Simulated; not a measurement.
# Cs2PtBr6: a trial structure relaxed, part 3 of 3

Where does Cs2PtBr6 go from the start given, structure listed in a database for this formula (Fm-3m, No. 225)?

DFT PBE, scalar-relativistic, plane waves, PAW. Earlier steps stand in the parts before.

## (4) Second relaxation, mesh chosen anew

Input file input.yaml:

```yaml
crystal:
  lattice:
    - [0.0, 5.5290352412, 5.5290352412]
    - [5.5290352412, 0.0, 5.5290352412]
    - [5.5290352412, 5.5290352412, 0.0]
  atoms:
    - { symbol: Cs, position: [0.75, 0.75, 0.75] }
    - { symbol: Cs, position: [0.25, 0.25, 0.25] }
    - { symbol: Pt, position: [0.0, 0.0, 0.0] }
    - { symbol: Br, position: [0.7730989701, 0.2269010299, 0.7730989701] }
    - { symbol: Br, position: [0.2269010299, 0.2269010299, 0.7730989701] }
    - { symbol: Br, position: [0.7730989701, 0.7730989701, 0.2269010299] }
    - { symbol: Br, position: [0.2269010299, 0.7730989701, 0.2269010299] }
    - { symbol: Br, position: [0.2269010299, 0.7730989701, 0.7730989701] }
    - { symbol: Br, position: [0.7730989701, 0.2269010299, 0.2269010299] }
basis:
  ecutwfc: 420
kpoints:
  mp_grid: { grid: [4, 4, 4] }
hamiltonian:
  xc: pbe
scf:
  occupations: { method: gaussian, width: 0.02 }
output:
  forces: true
  stress: true
  eigenvalues: true
relax:
  adjacent_minimum: "off"
  f_tol: 0.01
  max_steps: 80
  cell: { stress_tol: 0.05 }
```

On the command line:

```
> dft run input.yaml --threads 1 --pin off --max-ram 2560MiB --backend cpu --events-out ev --progress --plain --runs-dir out
```

The log of the run (excerpt; [...] marks lines left out):

```text
Warning: RAYON_NUM_THREADS=1 ignored (pool sized by the plan → 1); use --threads N
[...]
Pseudopotentials: kind: paw
Pseudopotential: Cs, paw, valence charge 9, recommended cutoff 420 eV (normal), Cs.paw
Pseudopotential: Pt, paw, valence charge 18, recommended cutoff 420 eV (normal), Pt.paw
Pseudopotential: Br, paw, valence charge 7, recommended cutoff 420 eV (normal), Br.paw
Functional definition: PBE
[...]
Crystal: 9 atoms, lattice volume = 338.048 Å³
[...]
    - { symbol: Pt, position: [0.0, 0.0, 0.0] }
    - { symbol: Br, position: [0.7730989701, 0.22690102989999994, 0.7730989701] }
    - { symbol: Br, position: [0.22690102989999997, 0.22690102989999997, 0.7730989701] }
    - { symbol: Br, position: [0.7730989701, 0.7730989701, 0.22690102989999994] }
    - { symbol: Br, position: [0.2269010299, 0.7730989701, 0.2269010299] }
    - { symbol: Br, position: [0.22690102989999994, 0.7730989701, 0.7730989701] }
    - { symbol: Br, position: [0.7730989701, 0.2269010299, 0.2269010299] }
```

It took 18 s on 1 thread of Arm Neoverse V2, shared host; peak memory 0.59 GiB.

Relaxation path:

| step | E - E(step 1) (eV/cell) | largest force component (eV/Å) | pressure (GPa) | volume (Å³) |
| --- | --- | --- | --- | --- |
| 1 | 0.0000 | 0.0005 | 0.00 | 338.05 |
| 2 | 0.0000 | 0.0005 | 0.00 | 338.05 |

Step 1 is the start. Step 2 repeats the geometry before it on a plane-wave basis chosen anew for that cell, so its energy need not be comparable with the rows above.

Lengths and angles in the start's conventional setting:

|  | before | after | change |
| --- | --- | --- | --- |
| a (Å) | 11.058 | 11.058 | 0.0 % |
| b (Å) | 11.058 | 11.058 | 0.0 % |
| c (Å) | 11.058 | 11.058 | 0.0 % |
| volume (Å³/atom) | 37.56 | 37.56 | 0.0 % |
| shortest distance (Å) | 2.509 | 2.509 | 0.0 % |
| space group (0.01 Å) | Fm-3m | Fm-3m | same |

The run keeps the 48 symmetry operations of the start, so it could not have lowered the symmetry.

## (5) Results

What follows sums up all 3 parts. Changes of volume or cell count from the first structure of part 1.

Formation energies count from the elements, computed with the same settings in runs not shown here.

| quantity | value |
| --- | --- |
| cell (conventional) | a = 11.058 Å, b = 11.058 Å, c = 11.058 Å, α = 90.00°, β = 90.00°, γ = 90.00° |
| space group | Fm-3m (No. 225) |
| volume | 37.56 Å³/atom |
| gap on the mesh | 1.43 eV |
| formation energy from the elements | -1.070 eV/atom |

The space group stayed Fm-3m, and from the first guess the volume went from 35.14 to 37.56 Å³/atom. With -1.07 eV/atom it lies under the elements, which doesn't yet make it stable against other compounds of them. Spin-orbit coupling is left out, which matters for the bands of Pt.

The gaps are Kohn-Sham values of a semilocal functional, not quasiparticle or optical gaps. Such gaps usually fall short of the measured ones.
